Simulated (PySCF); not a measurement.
**AlI: the SCF solver's settings**

Aim: find out which solver settings change the answer for AlI.

The runs use PySCF 2.14.0; each script names its method and basis.

5 further runs of the same task are left out: 3 for a known fault of the program, 2 that didn't finish.

### Step 1. The starting structure

AlI: 2 atoms, charge 0, spin multiplicity 1.

Bond lengths: Al1–I2 2.505 Å.

### Step 2. Base script

File input.py:

```python
from pyscf import gto, dft
from pyscf.prop.polarizability import rhf as pol

mol = gto.M(
    atom='Al 0 0 0; I 0 0 2.505',
    basis='def2-svpd',
    ecp={'I': 'def2-svpd'},
    charge=0,
    spin=0,
    verbose=4,
)
mf = dft.RKS(mol, xc='o3lyp')
mf.kernel()
print('polarizability (a.u.)')
print(pol.Polarizability(mf).polarizability().round(4))
mf.dip_moment()
print('orbital energies (hartree):', mf.mo_energy[..., max(0, mol.nelec[1]-3):mol.nelec[0]+3].round(4))
```

Command:

```sh
$ OMP_NUM_THREADS=1 python input.py
```

The log of this run is left out.

In short: E(SCF) = -540.378474 Eh, 12 cycles, μ = 1.36 D, α(xx, yy, zz) = 65.5, 65.5, 104.0 bohr³.

The bond length is a typed value, not an optimised one.

### Step 3. Damping 0.95

Run 1 changes damping: none → 0.95.

input.py, as its differences from that of step 2:

```diff
@@ -12,2 +12,4 @@
 mf = dft.RKS(mol, xc='o3lyp')
+mf.damp = 0.95
+mf.diis_start_cycle = 8
 mf.kernel()
```

Command:

```sh
$ OMP_NUM_THREADS=1 python input.py
```

The program printed (excerpt; [...] marks lines left out):

```text
[lines on the frontier levels of each cycle are left out]
PySCF version 2.14.0

[INPUT] verbose = 4
[INPUT] num. atoms = 2
[INPUT] num. electrons = 38
[INPUT] charge = 0
[INPUT] spin (= nelec alpha-beta = 2S) = 0
[INPUT] symmetry False subgroup None
[INPUT] Mole.unit = angstrom
[INPUT] Symbol           X                Y                Z      unit          X                Y                Z       unit  Magmom
[INPUT]  1 Al     0.000000000000   0.000000000000   0.000000000000 AA    0.000000000000   0.000000000000   0.000000000000 Bohr   0.0
[INPUT]  2 I      0.000000000000   0.000000000000   2.505000000000 AA    0.000000000000   0.000000000000   4.733763942035 Bohr   0.0

nuclear repulsion = 68.6557259676647
number of shells = 23
number of NR pGTOs = 112
number of NR cGTOs = 59
basis = def2-svpd
ecp = {'I': 'def2-svpd'}

******** <class 'pyscf.dft.rks.RKS'> ********
method = RKS
initial guess = minao
damping factor = 0.95
level_shift factor = 0
DIIS = <class 'pyscf.scf.diis.CDIIS'>
diis_start_cycle = 8
diis_space = 8
diis_damp = 0
SCF conv_tol = 1e-09
SCF conv_tol_grad = None
SCF max_cycles = 50
direct_scf = True
direct_scf_tol = 1e-13
XC library pyscf.dft.libxc version 7.0.0
    S. Lehtola, C. Steigemann, M. J.T. Oliveira, and M. A.L. Marques.,  SoftwareX 7, 1–5 (2018)
XC functionals = o3lyp
    W.-M. Hoe, A. J. Cohen, and N. C. Handy.,  Chem. Phys. Lett. 341, 319–328 (2001)
    A. J. Cohen and N. C. Handy.,  Mol. Phys. 99, 607 (2001)
radial grids:
    Treutler-Ahlrichs [JCP 102, 346 (1995); DOI:10.1063/1.469408] (M4) radial grids

becke partition: Becke, JCP 88, 2547 (1988); DOI:10.1063/1.454033
pruning grids: <function nwchem_prune>
grids dens level: 3
symmetrized grids: False
atomic radii adjust function: <function treutler_atomic_radii_adjust>
small_rho_cutoff = 0
Set gradient conv threshold to 3.16228e-05
Initial guess from minao.
tot grids = 41144
init E= -509.031292598682
cycle= 1 E= -538.085906645631  delta_E= -29.1  |g|= 3.26  |ddm|= 10.1
cycle= 2 E= -538.427670357593  delta_E= -0.342  |g|= 3.05  |ddm|= 0.882
cycle= 3 E= -538.708579674413  delta_E= -0.281  |g|= 2.85  |ddm|= 0.808
cycle= 4 E= -538.942316949263  delta_E= -0.234  |g|= 2.67  |ddm|= 0.721
cycle= 5 E= -539.140006237067  delta_E= -0.198  |g|=  2.5  |ddm|= 0.636
cycle= 6 E= -539.309588047209  delta_E= -0.17  |g|= 2.34  |ddm|= 0.561
cycle= 7 E= -539.456550674655  delta_E= -0.147  |g|= 2.18  |ddm|= 0.496
cycle= 8 E= -535.772712487491  delta_E= 3.68  |g|= 2.88  |ddm|=    7

cycle= 9 E= -536.289243452006  delta_E= -0.517  |g|= 2.63  |ddm|= 8.72
cycle= 10 E= -540.267656319778  delta_E= -3.98  |g|= 0.417  |ddm|= 6.74
cycle= 11 E= -540.345772480299  delta_E= -0.0781  |g|= 0.272  |ddm|= 2.01
cycle= 12 E= -540.372219157691  delta_E= -0.0264  |g|= 0.103  |ddm|= 0.49
cycle= 13 E= -540.378038147079  delta_E= -0.00582  |g|= 0.0258  |ddm|= 0.142
cycle= 14 E= -540.378473739058  delta_E= -0.000436  |g|= 0.00131  |ddm|= 0.0629
cycle= 15 E= -540.378474429787  delta_E= -6.91e-07  |g|= 0.000242  |ddm|= 0.00391
cycle= 16 E= -540.378474468128  delta_E= -3.83e-08  |g|= 2.91e-05  |ddm|= 0.000897
cycle= 17 E= -540.378474468419  delta_E= -2.91e-10  |g|= 7.27e-06  |ddm|= 6.44e-05
Extra cycle  E= -540.378474468386  delta_E= 3.37e-11  |g|= 1.19e-05  |ddm|= 3.98e-05
converged SCF energy = -540.378474468386
polarizability (a.u.)
Isotropic polarizability 78.3114231143
Polarizability anisotropy 38.5508250756
[[ 65.4611   0.      -0.    ]
 [  0.      65.4611   0.    ]
 [ -0.       0.     104.012 ]]
Dipole moment(X, Y, Z, Debye):  0.00000,  0.00000, -1.36379
orbital energies (hartree): [-0.2631 -0.2631 -0.2258 -0.079  -0.079  -0.0119]
```

Wall time 5.8 s (1 thread of Arm Neoverse V2, shared host).

Result: E(SCF) = -540.378474 Eh (no change), 17 cycles, μ = 1.36 D, α(xx, yy, zz) = 65.5, 65.5, 104.0 bohr³.

The script also starts DIIS later, which adds to the count of cycles.

### Step 4. Damping 0.2

Run 2 changes damping: none → 0.2.

input.py, as its differences from that of step 2:

```diff
@@ -12,2 +12,4 @@
 mf = dft.RKS(mol, xc='o3lyp')
+mf.damp = 0.2
+mf.diis_start_cycle = 8
 mf.kernel()
```

Command:

```sh
$ OMP_NUM_THREADS=1 python input.py
```

The program printed (excerpt; [...] marks lines left out):

```text
[lines on the frontier levels of each cycle are left out]
[... 23 set-up lines left out, the same as in an earlier log ...]
damping factor = 0.2
[... 27 set-up lines left out, the same as in an earlier log ...]
init E= -509.031292598682
cycle= 1 E= -538.085906645631  delta_E= -29.1  |g|= 3.26  |ddm|= 10.1
cycle= 2 E= -535.672196585972  delta_E= 2.41  |g|= 2.52  |ddm|= 9.55
cycle= 3 E= -537.45639405381  delta_E= -1.78  |g|= 2.17  |ddm|= 8.82
cycle= 4 E= -534.389025406222  delta_E= 3.07  |g|= 2.96  |ddm|= 9.72
cycle= 5 E= -536.981127316085  delta_E= -2.59  |g|= 2.33  |ddm|= 11.5
cycle= 6 E= -534.267499166413  delta_E= 2.71  |g|= 2.96  |ddm|= 11.8
cycle= 7 E= -536.868086625029  delta_E= -2.6  |g|= 2.36  |ddm|= 11.8
cycle= 8 E= -530.647789539116  delta_E= 6.22  |g|= 3.86  |ddm|= 12.6

cycle= 9 E= -484.937074936  delta_E= 45.7  |g|= 7.15  |ddm|= 18.6
cycle= 10 E= -538.63747051753  delta_E= -53.7  |g|= 1.91  |ddm|=   14
cycle= 11 E= -540.325880924536  delta_E= -1.69  |g|= 0.411  |ddm|= 5.35
cycle= 12 E= -540.361734672732  delta_E= -0.0359  |g|= 0.167  |ddm|= 1.28
cycle= 13 E= -540.377317594102  delta_E= -0.0156  |g|= 0.0534  |ddm|= 0.451
cycle= 14 E= -540.378330956444  delta_E= -0.00101  |g|= 0.0173  |ddm|= 0.107
cycle= 15 E= -540.378463033176  delta_E= -0.000132  |g|= 0.00463  |ddm|= 0.0406
cycle= 16 E= -540.37847444172  delta_E= -1.14e-05  |g|= 0.000257  |ddm|= 0.0113
cycle= 17 E= -540.378474467401  delta_E= -2.57e-08  |g|= 3.89e-05  |ddm|= 0.000731
cycle= 18 E= -540.378474468442  delta_E= -1.04e-09  |g|= 4.16e-06  |ddm|= 0.000155
cycle= 19 E= -540.378474468451  delta_E= -8.75e-12  |g|= 5.1e-07  |ddm|= 1.69e-05
Extra cycle  E= -540.37847446845  delta_E= 9.09e-13  |g|= 7.82e-07  |ddm|= 2.23e-06
converged SCF energy = -540.37847446845
polarizability (a.u.)
Isotropic polarizability 78.3112075538
Polarizability anisotropy 38.5505523584
[[ 65.461    0.       0.    ]
 [  0.      65.461    0.    ]
 [  0.       0.     104.0116]]
Dipole moment(X, Y, Z, Debye): -0.00000, -0.00000, -1.36397
orbital energies (hartree): [-0.2631 -0.2631 -0.2258 -0.079  -0.079  -0.0119]
```

Run time: 6 s. Hardware: 1 thread of Arm Neoverse V2, shared host.

Outcome: E(SCF) = -540.378474 Eh (no change), 19 cycles, μ = 1.36 D, α(xx, yy, zz) = 65.5, 65.5, 104.0 bohr³.

The script also starts DIIS later, which adds to the count of cycles.

### Step 5. Smearing width 0.001 hartree

Run 3 changes smearing width: none → 0.001 hartree; step after the SCF: polarizability → none.

File input.py:

```python
from pyscf import gto, dft, scf

mol = gto.M(
    atom='Al 0 0 0; I 0 0 2.505',
    basis='def2-svpd',
    ecp={'I': 'def2-svpd'},
    charge=0,
    spin=0,
    verbose=4,
)
mf = dft.RKS(mol, xc='o3lyp')
mf = scf.addons.smearing_(mf, sigma=0.001, method='fermi')
mf.kernel()
mf.dip_moment()
print('orbital energies (hartree):', mf.mo_energy[..., max(0, mol.nelec[1]-3):mol.nelec[0]+3].round(4))
```

Command:

```sh
$ OMP_NUM_THREADS=1 python input.py
```

The program printed:

```text
[... 20 set-up lines left out, the same as in an earlier log ...]
******** <class 'pyscf.scf.smearing.SmearingRKS'> ********
method = SmearingRKS
[... 1 set-up line left out, the same as in an earlier log ...]
damping factor = 0
[... 2 set-up lines left out, the same as in an earlier log ...]
diis_start_cycle = 1
[... 24 set-up lines left out, the same as in an earlier log ...]
init E= -509.031292598682
    sigma = 0.001  Optimized mu = -0.606909614418  entropy = -0
    Total E(T) = -538.085906645631  Free energy = -538.085906645631  E0 = -538.085906645631
cycle= 1 E= -538.085906645631  delta_E= -29.1  |g|= 2.48  |ddm|= 10.1
    sigma = 0.001  Optimized mu = -0.0329910006624  entropy = 9.67180704666e-09
    Total E(T) = -530.803175581661  Free energy = -530.803175581671  E0 = -530.803175581666
cycle= 2 E= -530.803175581661  delta_E= 7.28  |g|= 3.87  |ddm|= 24.3
    sigma = 0.001  Optimized mu = -0.155957096642  entropy = 1.69896955542e-10
    Total E(T) = -539.316198524522  Free energy = -539.316198524522  E0 = -539.316198524522
cycle= 3 E= -539.316198524522  delta_E= -8.51  |g|=  1.5  |ddm|= 23.2
    sigma = 0.001  Optimized mu = -0.217893953675  entropy = -0
    Total E(T) = -537.880865152346  Free energy = -537.880865152346  E0 = -537.880865152346
cycle= 4 E= -537.880865152346  delta_E= 1.44  |g|= 2.15  |ddm|=  5.7
    sigma = 0.001  Optimized mu = -0.187835817001  entropy = -0
    Total E(T) = -540.335867066322  Free energy = -540.335867066322  E0 = -540.335867066322
cycle= 5 E= -540.335867066322  delta_E= -2.46  |g|= 0.317  |ddm|= 2.89
    sigma = 0.001  Optimized mu = -0.130209122954  entropy = -0
    Total E(T) = -540.37329174818  Free energy = -540.37329174818  E0 = -540.37329174818
cycle= 6 E= -540.37329174818  delta_E= -0.0374  |g|= 0.111  |ddm|= 0.561
    sigma = 0.001  Optimized mu = -0.139112551813  entropy = -0
    Total E(T) = -540.378196761913  Free energy = -540.378196761913  E0 = -540.378196761913
cycle= 7 E= -540.378196761913  delta_E= -0.00491  |g|= 0.0241  |ddm|= 0.225
    sigma = 0.001  Optimized mu = -0.141691563423  entropy = -0
    Total E(T) = -540.378456439016  Free energy = -540.378456439016  E0 = -540.378456439016
cycle= 8 E= -540.378456439016  delta_E= -0.00026  |g|= 0.00696  |ddm|= 0.0417
    sigma = 0.001  Optimized mu = -0.140929632858  entropy = -0
    Total E(T) = -540.378474207507  Free energy = -540.378474207507  E0 = -540.378474207507
cycle= 9 E= -540.378474207507  delta_E= -1.78e-05  |g|= 0.000854  |ddm|= 0.0184
    sigma = 0.001  Optimized mu = -0.140549662297  entropy = -0
    Total E(T) = -540.378474458573  Free energy = -540.378474458573  E0 = -540.378474458573
cycle= 10 E= -540.378474458573  delta_E= -2.51e-07  |g|= 0.000161  |ddm|= 0.00211
    sigma = 0.001  Optimized mu = -0.140679216854  entropy = -0
    Total E(T) = -540.378474468317  Free energy = -540.378474468317  E0 = -540.378474468317
cycle= 11 E= -540.378474468317  delta_E= -9.74e-09  |g|= 2.07e-05  |ddm|= 0.000443
    sigma = 0.001  Optimized mu = -0.140679493899  entropy = -0
    Total E(T) = -540.37847446845  Free energy = -540.37847446845  E0 = -540.37847446845
cycle= 12 E= -540.37847446845  delta_E= -1.33e-10  |g|= 1.13e-06  |ddm|= 4.14e-05
    sigma = 0.001  Optimized mu = -0.140679121251  entropy = -0
    Total E(T) = -540.37847446845  Free energy = -540.37847446845  E0 = -540.37847446845
Extra cycle  E= -540.37847446845  delta_E= -1.14e-13  |g|= 9.8e-07  |ddm|= 4.43e-06
converged SCF energy = -540.37847446845
Dipole moment(X, Y, Z, Debye):  0.00000, -0.00000, -1.36400
orbital energies (hartree): [-0.2631 -0.2631 -0.2258 -0.079  -0.079  -0.0119]
```

It took 2.4 s on 1 thread of Arm Neoverse V2, shared host.

Outcome: E(SCF) = -540.378474 Eh (no change), 12 cycles, μ = 1.36 D.

The energy is that at the smeared occupations, without the entropy term.

### Step 6. Initial guess 1e

Run 4 changes initial guess: minao → 1e.

input.py, as its differences from that of step 2:

```diff
@@ -12,2 +12,3 @@
 mf = dft.RKS(mol, xc='o3lyp')
+mf.init_guess = '1e'
 mf.kernel()
```

Command:

```sh
$ OMP_NUM_THREADS=1 python input.py
```

The program printed (excerpt; [...] marks lines left out):

```text
[lines on the frontier levels of each cycle are left out]
[... 22 set-up lines left out, the same as in an earlier log ...]
initial guess = 1e
[... 26 set-up lines left out, the same as in an earlier log ...]
Initial guess from hcore.
[... 1 set-up line left out, the same as in an earlier log ...]
init E= -525.490014232419
cycle= 1 E= -441.279838635563  delta_E= 84.2  |g|= 10.5  |ddm|= 45.2
cycle= 2 E= -447.563957511165  delta_E= -6.28  |g|=   11  |ddm|= 45.5
cycle= 3 E= -536.215764164432  delta_E= -88.7  |g|= 4.56  |ddm|= 15.7

cycle= 4 E= -485.618953183086  delta_E= 50.6  |g|= 6.55  |ddm|= 14.2
cycle= 5 E= -539.50640791176  delta_E= -53.9  |g|= 1.63  |ddm|= 9.55
cycle= 6 E= -540.267749323058  delta_E= -0.761  |g|= 0.678  |ddm|= 3.15
cycle= 7 E= -540.305680592313  delta_E= -0.0379  |g|= 0.421  |ddm|= 1.43
cycle= 8 E= -540.375753310902  delta_E= -0.0701  |g|= 0.0962  |ddm|= 0.597
cycle= 9 E= -540.37812124054  delta_E= -0.00237  |g|= 0.0311  |ddm|=  0.3
cycle= 10 E= -540.378468485782  delta_E= -0.000347  |g|= 0.00341  |ddm|= 0.0809
cycle= 11 E= -540.378474342513  delta_E= -5.86e-06  |g|= 0.000443  |ddm|= 0.00788
cycle= 12 E= -540.378474464857  delta_E= -1.22e-07  |g|= 7.17e-05  |ddm|= 0.00128
cycle= 13 E= -540.378474468412  delta_E= -3.55e-09  |g|= 8.86e-06  |ddm|= 0.000249
cycle= 14 E= -540.378474468451  delta_E= -3.91e-11  |g|= 5.15e-07  |ddm|= 2.45e-05
Extra cycle  E= -540.37847446845  delta_E= 7.96e-13  |g|= 4.09e-07  |ddm|= 2.54e-06
converged SCF energy = -540.37847446845
polarizability (a.u.)
Isotropic polarizability 78.3112157105
Polarizability anisotropy 38.5505467143
[[ 65.461   -0.      -0.    ]
 [ -0.      65.461   -0.    ]
 [ -0.      -0.     104.0116]]
Dipole moment(X, Y, Z, Debye): -0.00000,  0.00000, -1.36398
orbital energies (hartree): [-0.2631 -0.2631 -0.2258 -0.079  -0.079  -0.0119]
```

Wall time 5.5 s (1 thread of Arm Neoverse V2, shared host).

Outcome: E(SCF) = -540.378474 Eh (no change), 14 cycles, μ = 1.36 D, α(xx, yy, zz) = 65.5, 65.5, 104.0 bohr³.

### Step 7. Side by side

| run | E(SCF) (hartree) | from base (eV) | cycles | gap (eV) | SCF dipole (D) |
| --- | --- | --- | --- | --- | --- |
| base | -540.378474 | 0 | 12 | 3.99 | 1.36 |
| damping 0.95 | -540.378474 | 0.0000 | 17 | 3.99 | 1.36 |
| damping 0.2 | -540.378474 | 0.0000 | 19 | 3.99 | 1.36 |
| smearing width 0.001 hartree | -540.378474 | 0.0000 | 12 | n/a | 1.36 |
| initial guess 1e | -540.378474 | 0.0000 | 14 | 3.99 | 1.36 |

Wall time on 1 thread of Arm Neoverse V2, shared host, start-up included: base 5.2 s; damping 0.95 5.8 s; damping 0.2 6 s; smearing width 0.001 hartree 2.4 s; initial guess 1e 5.5 s.

Distance from each run's final energy (log10 hartree) by cycle:

| run | cycle 1 | cycle 2 | cycle 3 | cycle 5 | cycle 8 | cycle 12 |
| --- | --- | --- | --- | --- | --- | --- |
| base | 0.4 | 1.0 | 0.0 | -1.4 | -4.7 | < -11 |
| damping 0.95 | 0.4 | 0.3 | 0.2 | 0.1 | 0.7 | -2.2 |
| damping 0.2 | 0.4 | 0.7 | 0.5 | 0.5 | 1.0 | -1.8 |
| smearing width 0.001 hartree | 0.4 | 1.0 | 0.0 | -1.4 | -4.7 | < -11 |
| initial guess 1e | 2.0 | 2.0 | 0.6 | -0.1 | -2.6 | -8.4 |

**Reading.** No change of the SCF energy comes from damping 0.95 or damping 0.2 or smearing width 0.001 hartree or initial guess 1e. The base needs 12 cycles and the run with damping 0.2 needs 19.
